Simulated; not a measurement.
# SiF3 on Ru (001)

This session takes Ru and sets out to find where and how strongly SiF3 adsorbs.

Computed with an electronic-structure code (DFT PBE+D3(BJ), scalar-relativistic, plane waves, PAW, unless a step's input says otherwise).

3 further runs of the same task are left out: 1 that didn't finish, 2 set aside as unsound or not needed.

## 1. The starting structure

Symmetry: P3m1, No. 156, trigonal system. The conventional cell has a = 2.698 Å, b = 2.698 Å, c = 23.399 Å, α = 90.00°, β = 90.00°, γ = 120.00°. Around Ru (site symmetry 3m) lie 9 Ru at 2.64 to 2.70 Å. Ru (site symmetry 3m) is surrounded by 12 Ru at 2.64 to 2.70 Å. Ru (site symmetry 3m) has 12 Ru at 2.60 to 2.70 Å as nearest neighbours. Ru (site symmetry 3m) has 9 Ru at 2.60 to 2.70 Å as nearest neighbours.

Coordinates:

```xyz
16
Lattice="5.3952 0.0000 0.0000 -2.6976 4.6724 0.0000 0.0000 0.0000 23.3987" Properties=species:S:1:pos:R:3 pbc="T T T"
Ru    1.3488    0.7787    8.5000
Ru    0.0000    3.1149    8.5000
Ru    4.0464    0.7787    8.5000
Ru    2.6976    3.1149    8.5000
Ru    0.0000    1.5575   10.6329
Ru   -1.3488    3.8936   10.6329
Ru    2.6976    1.5575   10.6329
Ru    1.3488    3.8936   10.6329
Ru    1.3488    0.7787   12.7619
Ru    0.0000    3.1149   12.7619
Ru    4.0464    0.7787   12.7619
Ru    2.6976    3.1149   12.7619
Ru    0.0000    1.5575   14.8383
Ru   -1.3488    3.8936   14.8383
Ru    2.6976    1.5575   14.8383
Ru    1.3488    3.8936   14.8383
```

Miller indices refer to the conventional cell of the relaxed bulk, P6_3/mmc (No. 194): a = 2.698 Å, b = 2.698 Å, c = 4.266 Å, α = 90.00°, β = 90.00°, γ = 120.00°.

It is a (001) slab, 6.4 Å thick as cut, with 17 Å of vacuum, in a 2×2 surface cell; its outer planes are Ru (top) and Ru (bottom). An earlier relaxation, lower half held, gave -94058.0042 eV, work function 5.06 eV (top face), 5.09 eV (bottom face).

## 2. Start: SiF3, top (Ru)

Contents of input.yaml:

```yaml
crystal:
  lattice:
    - [5.39518955, 0.0, 0.0]
    - [-2.697594775, 4.6723712085, 0.0]
    - [0.0, 0.0, 25.945959225]
  atoms:
    - { symbol: Ru, position: [0.3333333333, 0.1666666667, 0.327603999] }
    - { symbol: Ru, position: [0.3333333333, 0.6666666667, 0.327603999] }
    - { symbol: Ru, position: [0.8333333333, 0.1666666667, 0.327603999] }
    - { symbol: Ru, position: [0.8333333333, 0.6666666667, 0.327603999] }
    - { symbol: Ru, position: [0.1666666667, 0.3333333333, 0.4098098246] }
    - { symbol: Ru, position: [0.1666666667, 0.8333333333, 0.4098098246] }
    - { symbol: Ru, position: [0.6666666667, 0.3333333333, 0.4098098246] }
    - { symbol: Ru, position: [0.6666666667, 0.8333333333, 0.4098098246] }
    - { symbol: Ru, position: [0.3333333333, 0.1666666667, 0.4918650579] }
    - { symbol: Ru, position: [0.3333333333, 0.6666666667, 0.4918650579] }
    - { symbol: Ru, position: [0.8333333333, 0.1666666667, 0.4918650579] }
    - { symbol: Ru, position: [0.8333333333, 0.6666666667, 0.4918650579] }
    - { symbol: Ru, position: [0.1666666667, 0.3333333333, 0.5718921371] }
    - { symbol: Ru, position: [0.1666666667, 0.8333333333, 0.5718921371] }
    - { symbol: Ru, position: [0.6666666667, 0.3333333333, 0.5718921371] }
    - { symbol: Ru, position: [0.6666666667, 0.8333333333, 0.5718921371] }
    - { symbol: Si, position: [0.1666666667, 0.3333333333, 0.6713295863] }
    - { symbol: F, position: [0.2904356643, 0.1379804535, 0.6924208176] }
    - { symbol: F, position: [0.3620195465, 0.6524552108, 0.6924208176] }
    - { symbol: F, position: [-0.1524552108, 0.2095643357, 0.6924208176] }
basis:
  ecutwfc: 420
kpoints:
  mp_grid: { grid: [6, 6, 1] }
hamiltonian:
  xc: pbe
  dispersion: d3bj
scf:
  occupations: { method: gaussian, width: 0.1 }
output:
  forces: true
  eigenvalues: true
  write_density: true
  write_potential: true
  elf: true
  volumetric_format: npy
relax:
  adjacent_minimum: "off"
  f_tol: 0.03
  max_steps: 70
  constraints: [{ sites: [0, 1, 2, 3, 4, 5, 6, 7] }]
efield:
  axis: 3
  dipole_correction: true
  ramp_width: 0.04
```

On the command line:

```console
dft run input.yaml --threads 4 --pin off --max-ram 10240MiB --backend cpu --events-out ev --progress --plain --runs-dir out
```

Log:

```text
Warning: RAYON_NUM_THREADS=4 ignored (pool sized by the plan → 4); use --threads N
Engine: dft, x86_64-unknown-linux-gnu
Pseudopotentials: kind: paw
Pseudopotential: Ru, paw, valence charge 16, recommended cutoff 420 eV (normal), Ru.paw
Pseudopotential: Si, paw, valence charge 4, recommended cutoff 420 eV (normal), Si.paw
Pseudopotential: F, paw, valence charge 7, recommended cutoff 420 eV (normal), F.paw
Functional definition: PBE
  parameter kappa = 0.804
  parameter beta = 0.06672455060314922
  exchange = pbe_x(kappa = kappa, mu = beta*pi^2/3)
  correlation = pbe_c(beta = beta)
Crystal: 20 atoms, lattice volume = 654.054 Å³
Basis set: ecut = 420 eV, 12681 PW (Γ), exchange–correlation on 80×80×360 points (8 copies of the dense FFT grid, shifted against one another)
Bands: 169, of which v1, the nominal top of the filled ones, is band 141 counted from 1 (140 counted from 0)
Symmetry: 3 space group operations
Space group: P3 (ITA 143), of the structure as read, at distance tolerance 8.7e-5 Å
k-points: 8 of 36 (time reversal used)
Non-local potential: Ru, projectors of the file, l = 0: 3, l = 1: 2, l = 2: 2, l = 3: 1
Non-local potential: Si, projectors of the file, l = 0: 2, l = 1: 2, l = 2: 2
Non-local potential: F, projectors of the file, l = 0: 2, l = 1: 2, l = 2: 1
PAW form: soft (Blöchl's): semilocal exchange-correlation on the pseudo side does not see the compensation charge
PAW one-centre angular grid: Ru, 590 points (default); XC on 64 Gauss nodes
PAW one-centre angular grid: Si, 110 points (default); XC on 64 Gauss nodes
PAW one-centre angular grid: F, 110 points (default); XC on 64 Gauss nodes
Initial density: superposition of atomic densities (neutral atoms: chi_scale 0, normalization atom), corrected by the library's trained network
Initial wavefunctions: pseudopotential atomic-orbital guess
Functional: x = pbe(κ = 0.804, μ = 0.2195149727645171), c = pbe(β = 0.06672455060314922)
SCF iter   1: F=—  HF=-97123.574797 eV  |F-HF|=—  |Δ(HF+E_count)|=         —  Δρ=1.21e-2  dr2=6.32e0  ethr=1.77e-3  p=-0.026 e·Å  D=-7.19e-3 V/Å  ΔV_dip=0.19 eV  dr2_dipole=2.83e-1  V_vac-E_F(+/−)=4.85/4.66 eV  ⟨swp⟩=7.9  Hψ=5797  notcnv=0  defer=2
efield: sawtooth ramp at fractional position 0.9900 (placed from the atoms, in the widest stretch of the axis that holds none; the zero of the levels goes with the place), width 0.0400; the density the first Hamiltonian is built on has a dipole p = -0.026 e·Å; the dipole correction subtracts the counter field D = -7.19e-3 V/Å, which shifts the + side's vacuum level by +0.19 eV against the − side's; the planar-averaged density in the ramp window peaks in size at 9.1e-6 e/Å³
preconditioner: auto → LDOS  [metal: Δε(μ)=0.018 eV  Ē_g=6.001 eV  σ=0.100 eV  W_gap=0.10  n_scr=138 (ndim 8)  ℏωp=18.0 eV  f_vac=0.547  D(μ)=17.71/eV (n_scr^D=108)  β→1.0]
SCF iter   2: F=—  HF=-97123.368285 eV  |F-HF|=—  |Δ(HF+E_count)|=   2.07e-1  Δρ=5.70e-3  dr2=4.65e-1  ethr=1.77e-3  p=-0.193 e·Å  D=-5.35e-2 V/Å  ΔV_dip=1.39 eV  dr2_dipole=6.24e-3  V_vac-E_F(+/−)=6.38/4.99 eV  ⟨swp⟩=1.6  Hψ=1581  notcnv=0  defer=57
SCF iter   3: F=—  HF=-97123.342912 eV  |F-HF|=—  |Δ(HF+E_count)|=   2.54e-2  Δρ=1.72e-3  dr2=5.05e-2  ethr=1.65e-4  p=-0.155 e·Å  D=-4.30e-2 V/Å  ΔV_dip=1.11 eV  dr2_dipole=5.91e-3  V_vac-E_F(+/−)=6.15/5.03 eV  ⟨swp⟩=2.0  Hψ=2027  notcnv=0  defer=51
SCF iter   4: F=—  HF=-97123.339211 eV  |F-HF|=—  |Δ(HF+E_count)|=   3.70e-3  Δρ=5.45e-4  dr2=3.75e-3  ethr=1.80e-5  p=-0.160 e·Å  D=-4.44e-2 V/Å  ΔV_dip=1.15 eV  dr2_dipole=1.54e-4  V_vac-E_F(+/−)=6.21/5.06 eV  ⟨swp⟩=2.0  Hψ=1809  notcnv=0  defer=51
SCF iter   5: F=—  HF=-97123.339546 eV  |F-HF|=—  |Δ(HF+E_count)|=   3.35e-4  Δρ=1.77e-4  dr2=6.86e-4  ethr=1.34e-6  p=-0.163 e·Å  D=-4.51e-2 V/Å  ΔV_dip=1.17 eV  dr2_dipole=5.32e-5  V_vac-E_F(+/−)=6.23/5.06 eV  ⟨swp⟩=3.0  Hψ=2297  notcnv=0  defer=51
SCF iter   6: F=—  HF=-97123.339556 eV  |F-HF|=—  |Δ(HF+E_count)|=   9.76e-6  Δρ=6.93e-5  dr2=9.23e-5  ethr=2.44e-7  p=-0.162 e·Å  D=-4.49e-2 V/Å  ΔV_dip=1.17 eV  dr2_dipole=9.84e-6  V_vac-E_F(+/−)=6.24/5.07 eV  ⟨swp⟩=2.2  Hψ=1904  notcnv=0  defer=51
SCF iter   7: F=-97123.339576 eV  HF=-97123.339574 eV  |F-HF|=2.21e-6  |Δ(HF+E_count)|=   1.82e-5  Δρ=2.14e-5  dr2=5.83e-6  ethr=8.01e-9  p=-0.162 e·Å  D=-4.49e-2 V/Å  ΔV_dip=1.16 eV  dr2_dipole=3.43e-7  V_vac-E_F(+/−)=6.24/5.07 eV  ⟨swp⟩=24.4  Hψ=16067  notcnv=0
SCF 1 converged in 7 iterations: F = -97123.339576 eV  dr2 = 5.83e-6
relax step   1: F+E_penalty+E_count = -97123.33957616 eV  Δ(F+E_penalty+E_count) = +0.000e0 eV  max|allowed force component| = 1.931e0 eV/Å  Δτ_max = 0.0000 Å  (7 SCF iters, dr2 threshold 2.25e-5 eV, accepted)
[... from here on, the SCF cycles and remarks between the steps are left out ...]
relax step   2: F+E_penalty+E_count = -97123.50131254 eV  Δ(F+E_penalty+E_count) = -1.617e-1 eV  max|allowed force component| = 6.267e-1 eV/Å  Δτ_max = 0.1923 Å  (7 SCF iters, dr2 threshold 1.00e-4 eV, accepted)
relax step   3: F+E_penalty+E_count = -97123.54974756 eV  Δ(F+E_penalty+E_count) = -4.844e-2 eV  max|allowed force component| = 1.984e-1 eV/Å  Δτ_max = 0.1709 Å  (6 SCF iters, dr2 threshold 2.45e-5 eV, accepted)
relax step   4: F+E_penalty+E_count = -97123.56817848 eV  Δ(F+E_penalty+E_count) = -1.843e-2 eV  max|allowed force component| = 4.109e-1 eV/Å  Δτ_max = 0.1934 Å  (6 SCF iters, dr2 threshold 3.95e-6 eV, accepted)
relax step   5: F+E_penalty+E_count = -97123.57893468 eV  Δ(F+E_penalty+E_count) = -1.076e-2 eV  max|allowed force component| = 4.757e-1 eV/Å  Δτ_max = 0.1169 Å  (5 SCF iters, dr2 threshold 1.69e-5 eV, accepted)
relax step   6: F+E_penalty+E_count = -97123.58587844 eV  Δ(F+E_penalty+E_count) = -6.944e-3 eV  max|allowed force component| = 1.788e-2 eV/Å  Δτ_max = 0.0295 Å  (4 SCF iters, dr2 threshold 1.00e-4 eV, accepted)
relax step   7: F+E_penalty+E_count = -97123.58589076 eV  Δ(F+E_penalty+E_count) = -1.232e-5 eV  max|allowed force component| = 1.845e-2 eV/Å  Δτ_max = 0.0000 Å  (5 SCF iters, accepted)
WARN: The output density's exchange-correlation potential varies sharply where the density is thin. Do not read a vacuum level from v_tot or v_xc, or from such a field of the output density. On a cell that repeats whose density bears no net charge and no dipole along the vacuum's axis use v_es (v_loc + v_h of the components); under efield.dipole_correction with no amplitude use v_es + v_field, which holds any external_charges[].barrier, or the levels of the report's work_function block, which leave it out; under a non-zero efield.amplitude the vacuum is tilted and has no level; on a cell that repeats and bears such a dipole with no correction it is tilted too, and efield.dipole_correction with no amplitude gives each side of its ramp a level where efield: is served; in a cell that repeats whose density bears a net charge (total_charge, or a fill off its count) it is curved and has none; of a slab under crystal.periodic whose density bears no net charge use v_es, which has a level on each side, short of where the two are joined; of another it falls or rises all the way out and has none; of a slab beside external_charges read slab_vacuum_level instead, which it has where they leave it neutral. The grid or the basis barely resolves most such structure, and the values can differ between equally converged runs; as a rule a tighter scf.convergence.dr2_threshold does not remove it. Where the density itself ripples (under the LDA too) a higher basis.ecutwfc lessens it. The files hold the spikes' plane waves up to the density's cutoff. Files: v_tot_of_output_density and the like, and their columns of v_z.tsv (output.write_potential); v_xc_of_output_density and the like, and their columns of v_comp_z.tsv (output.write_potential_components). Measured: with its Gaussian average of σ = 0.25 Å subtracted twice, the exchange-correlation potential is over 0.1 eV at 28 of the grid points where the equally averaged density (valence and model cores) is under 1e-3 e/Å³, and 0.162 eV at the most among them, at an averaged density of 3.5e-7 e/Å³. The input density's (outcome.potential() and, of a run that writes arrays, v_tot and v_xc) is over 0.1 eV, so measured, at 13 points of its own thin density, 0.238 eV at the most. See output.write_potential in the manual, Limitations
SCF converged after 5 iterations
Free energy (F): -97123.585891 eV
Harris-Foulkes:  -97123.585891 eV  (|F-HF|=1.06e-8)
Internal energy: -97123.483047 eV  (E = F + TS)
E sigma→0 (E₀):  -97123.534469 eV
Entropy (-TS):   -0.102844 eV (-5.142 meV/atom)
Fermi energy:    4.570784 eV
Dipole field:    D = -0.070250 V/Å  (p = -0.253922 e·Å, saw-weighted, corrected)
Work function:   Φ+ = 6.8911 eV   Φ− = 5.0683 eV
Levels:          The Fermi level and band energies are counted from a zero that moves with the ramp; work functions are not
--- Per-component energies (eV) ---
  E_band       = -5796.187316
  E_kinetic    = 8884.005045
  E_local      = -497251.217754  (includes V_loc(G=0)·N_el)
  E_nonlocal   = 5738.880554
  E_hartree    = 242386.390725
  E_xc         = -3334.748280
  E_vxc        = -4169.207437  (∫ρ·V_xc dr)
  E_paw        = -56488.519656  (= ΣΔE_a)
  E_vpaw       = -3751.532909  (= ΣTr[D̂ρ^β])
  E_aug_tail   = 0.003119  (compensation charges beyond the density's cutoff)
  E_efield     = 0.008919  (sawtooth field / dipole correction)
  E_vefield    = -19.916599  (∫n·V_field dr)
  E_ewald      = 202949.740856
  E_disp       = -8.026574  (pairwise vdW)
  E_smearing   = -0.102844  (= −TS)
  E_closure    = -0.000000  (closes the sum)
  Σ components = -97123.585891   (vs F -97123.585891, Δ=0.00e0)
--- Forces (eV/Å), atoms counted from 1 ---
  atom   1  Ru     0.00402330    -0.00432528     0.48265413
  atom   2  Ru     0.00173415     0.00564692     0.48265413
  atom   3  Ru    -0.00575745    -0.00132164     0.48265413
  atom   4  Ru     0.00000000     0.00000000     0.54023345
  atom   5  Ru    -0.00000000    -0.00000000    -0.51283444
  atom   6  Ru     0.01152190     0.01256786    -0.49150245
  atom   7  Ru     0.00512313    -0.01626219    -0.49150245
  atom   8  Ru    -0.01664503     0.00369433    -0.49150245
  atom   9  Ru     0.01061178    -0.00514008     0.00276871
  atom  10  Ru    -0.00085445     0.01176011     0.00276871
  atom  11  Ru    -0.00975733    -0.00662004     0.00276871
  atom  12  Ru     0.00000000     0.00000000    -0.00044279
  atom  13  Ru     0.00000000     0.00000000    -0.01072495
  atom  14  Ru     0.00273084     0.00049380     0.00206370
  atom  15  Ru    -0.00093778    -0.00261188     0.00206370
  atom  16  Ru    -0.00179307     0.00211808     0.00206370
  atom  17  Si     0.00000000     0.00000000     0.01844508
  atom  18  F     -0.00012213    -0.00486286    -0.00754649
  atom  19  F      0.00427242     0.00232566    -0.00754649
  atom  20  F     -0.00415030     0.00253719    -0.00754649
  max |Σ_I F_I| component: 1.09e-5 eV/Å
--- Band table (eV; the first three rows and the last of 8) ---
  k-point 0: bands = ["-68.7009", "-68.5976", "-68.5593", "-68.5373", "-68.5373", "-68.5010", "-68.5010", "-68.4980", "-68.2003", "-68.1158", "-68.1153", "-68.1153", "-68.0164", "-68.0086", "-68.0086", "-67.9796", "-39.1071", "-39.1071", "-39.0886", "-39.0621", "-39.0302", "-39.0271", "-39.0271", "-38.7140", "-38.6988", "-38.6988", "-38.6202", "-38.6202", "-38.6150", "-38.6009", "-38.4653", "-38.4628", "-38.4628", "-38.3722", "-38.3583", "-38.3583", "-38.3179", "-38.3164", "-38.3164", "-38.2504", "-38.2445", "-38.2445", "-38.2381", "-38.2381", "-38.1509", "-38.1509", "-38.0953", "-38.0870", "-38.0870", "-37.9944", "-37.9735", "-37.9735", "-37.9621", "-37.9410", "-37.8937", "-37.8930", "-37.8930", "-37.8456", "-37.8438", "-37.8438", "-37.7268", "-37.7268", "-37.6712", "-37.6712", "-19.9558", "-19.2395", "-19.2395", "-3.7644", "-3.0149", "-1.9081", "-1.7977", "-1.7977", "-1.6580", "-1.6325", "-1.6325", "-1.5623", "-1.5154", "-1.5069", "-1.5069", "-1.3713", "-1.3679", "-1.3679", "-1.1530", "-0.9431", "-0.5491", "-0.5491", "-0.5260", "-0.2705", "-0.2705", "-0.1052", "-0.1052", "-0.0967", "-0.0044", "0.0207", "0.0207", "0.3363", "0.3363", "0.5682", "0.7228", "0.7281", "0.7281", "1.6639", "1.6639", "1.6873", "1.7883", "1.7923", "1.7923", "1.8415", "1.8415", "1.9249", "1.9249", "1.9463", "1.9775", "2.3669", "2.4578", "2.4578", "2.5983", "2.5983", "3.0566", "3.0566", "3.0571", "3.1091", "3.1758", "3.1758", "3.3055", "3.5523", "3.5523", "3.7074", "3.7074", "4.2435", "4.6545", "4.6545", "4.7025", "4.7222", "4.7222", "4.7397", "4.7397", "4.7651", "5.2378", "5.5508", "5.5508", "5.6557", "5.6557", "5.7556", "5.7556", "5.7933", "5.9673", "5.9673", "5.9764", "5.9944", "5.9944", "5.9992", "6.1995", "6.1995", "6.2068", "6.5745", "6.6104", "6.6104", "6.6649", "6.6650", "6.6650", "6.9168", "6.9168", "7.0310", "7.5491", "7.8620", "7.8620", "8.6778", "8.6778"]
[... 3 lines left out ...]
--- Relaxed structure (7 steps of the walk, 7 accepted, 0 SCFs on fresh bases) ---
  F+E_penalty+E_count = -97123.58589076 eV   max|allowed force component| = 1.845e-2 eV/Å
  atoms:
    - { symbol: Ru, position: [0.33333333333333326, 0.16666666666666663, 0.3276039989999999] }
    - { symbol: Ru, position: [0.33333333333333326, 0.6666666666666665, 0.3276039989999999] }
    - { symbol: Ru, position: [0.8333333333333334, 0.1666666666666666, 0.3276039989999999] }
    - { symbol: Ru, position: [0.8333333333333334, 0.6666666666666665, 0.3276039989999999] }
    - { symbol: Ru, position: [0.16666666666666666, 0.33333333333333326, 0.40980982459999993] }
    - { symbol: Ru, position: [0.16666666666666666, 0.8333333333333333, 0.40980982459999993] }
    - { symbol: Ru, position: [0.6666666666666665, 0.3333333333333332, 0.40980982459999993] }
    - { symbol: Ru, position: [0.6666666666666665, 0.8333333333333333, 0.40980982459999993] }
    - { symbol: Ru, position: [0.334165557981904, 0.16700196680166454, 0.4917909784384083] }
    - { symbol: Ru, position: [0.33299803319833543, 0.6671635911802394, 0.4917909784384083] }
    - { symbol: Ru, position: [0.8328364088197606, 0.16583444201809594, 0.4917909784384083] }
    - { symbol: Ru, position: [0.8333333333333334, 0.6666666666666665, 0.4920256195044233] }
    - { symbol: Ru, position: [0.16666666666666666, 0.33333333333333326, 0.5718395382873981] }
    - { symbol: Ru, position: [0.1682609817172256, 0.8352741217680137, 0.5720085928929256] }
    - { symbol: Ru, position: [0.6670131400507879, 0.3317390182827743, 0.5720085928929256] }
    - { symbol: Ru, position: [0.6647258782319863, 0.8329868599492117, 0.5720085928929256] }
    - { symbol: Si, position: [0.16666666666666666, 0.33333333333333326, 0.663641668467174] }
    - { symbol: F, position: [0.16876073683088555, 0.05989620769946756, 0.6877870043173093] }
    - { symbol: F, position: [0.4401037923005324, 0.6088645291314179, 0.6877870043173093] }
    - { symbol: F, position: [-0.10886452913141789, 0.3312392631691144, 0.6877870043173093] }
```

Run time: 2.3 min. Hardware: 4 threads of Intel Xeon Platinum 8488C (Sapphire Rapids), shared host; peak memory 2.6 GiB.

Relaxation path:

| step | energy from step 1 (eV/cell) | largest force component (eV/Å) |
| --- | --- | --- |
| 1 | 0.0000 | 1.9311 |
| 2 | -0.1617 | 0.6267 |
| 3 | -0.2102 | 0.1984 |
| 4 | -0.2286 | 0.4109 |
| 5 | -0.2394 | 0.4757 |
| 6 | -0.2463 | 0.0179 |
| 7 | -0.2463 | 0.0184 |

Step 1 is the start.

A dipole layer in the vacuum cancels the field that periodic copies would set up if the slab's two faces differ.

Atoms 1, 2, 3, 4, 5, 6, 7, 8 (counted from 1; the input counts from 0) are held at their places.

This gives work function 6.89 eV (top face), 5.07 eV (bottom face); dipole along +c -0.254 e·Å per cell.

Density in a lattice plane of the grid's cell (edges 5.40 and 25.95 Å, at 0.331 of the third edge), which holds Ru and Si and F.

Values in e/Å³, 12 rows by 6 columns:
```
0.00 0.00 0.00 0.00 0.00 0.00
0.00 0.00 0.00 0.00 0.00 0.00
0.01 0.00 0.00 0.00 0.00 0.01
1.12 0.07 0.23 0.03 0.04 1.86
0.88 8.81 0.83 1.00 9.13 1.01
0.99 0.32 1.08 1.04 0.31 1.08
1.04 9.65 0.98 1.20 9.74 1.14
1.05 0.31 1.13 1.07 0.31 1.15
0.01 0.01 0.01 0.01 0.01 0.01
0.00 0.00 0.00 0.00 0.00 0.00
0.00 0.00 0.00 0.00 0.00 0.00
0.00 0.00 0.00 0.00 0.00 0.00
```
Columns run along the first of these edges and rows up along the second, over one cell in 6 and 12 even steps from the bottom left corner. Atoms in the plane (fractional): Ru at (0.17, 0.41), Ru at (0.67, 0.41), Ru at (0.17, 0.57), Ru at (0.67, 0.57), Si at (0.17, 0.66), F at (0.89, 0.69).

ELF in the same plane.

Values, 12 rows by 6 columns:
```
0.00 0.00 0.00 0.00 0.00 0.00
0.00 0.00 0.00 0.00 0.00 0.00
0.06 0.00 0.00 0.00 0.00 0.10
0.72 0.31 0.17 0.02 0.10 0.80
0.32 0.53 0.31 0.35 0.50 0.35
0.33 0.31 0.34 0.34 0.29 0.34
0.34 0.37 0.33 0.36 0.32 0.35
0.34 0.31 0.35 0.34 0.32 0.35
0.11 0.16 0.11 0.11 0.16 0.11
0.00 0.00 0.00 0.00 0.00 0.00
0.00 0.00 0.00 0.00 0.00 0.00
0.00 0.00 0.00 0.00 0.00 0.00
```
Columns run along the first of these edges and rows up along the second, over one cell in 6 and 12 even steps from the bottom left corner. Atoms in the plane (fractional): Ru at (0.17, 0.41), Ru at (0.67, 0.41), Ru at (0.17, 0.57), Ru at (0.67, 0.57), Si at (0.17, 0.66), F at (0.89, 0.69).

Both are smooth fields of the valence electrons: close to the nuclei they are not physical.

Maxima of ELF outside the ion cores: 0.91 on the Si–Ru line, 0.9 Å from Si; 0.84 in the shell around F, 0.6 Å from F.

(Continued in part 2 of 2.)
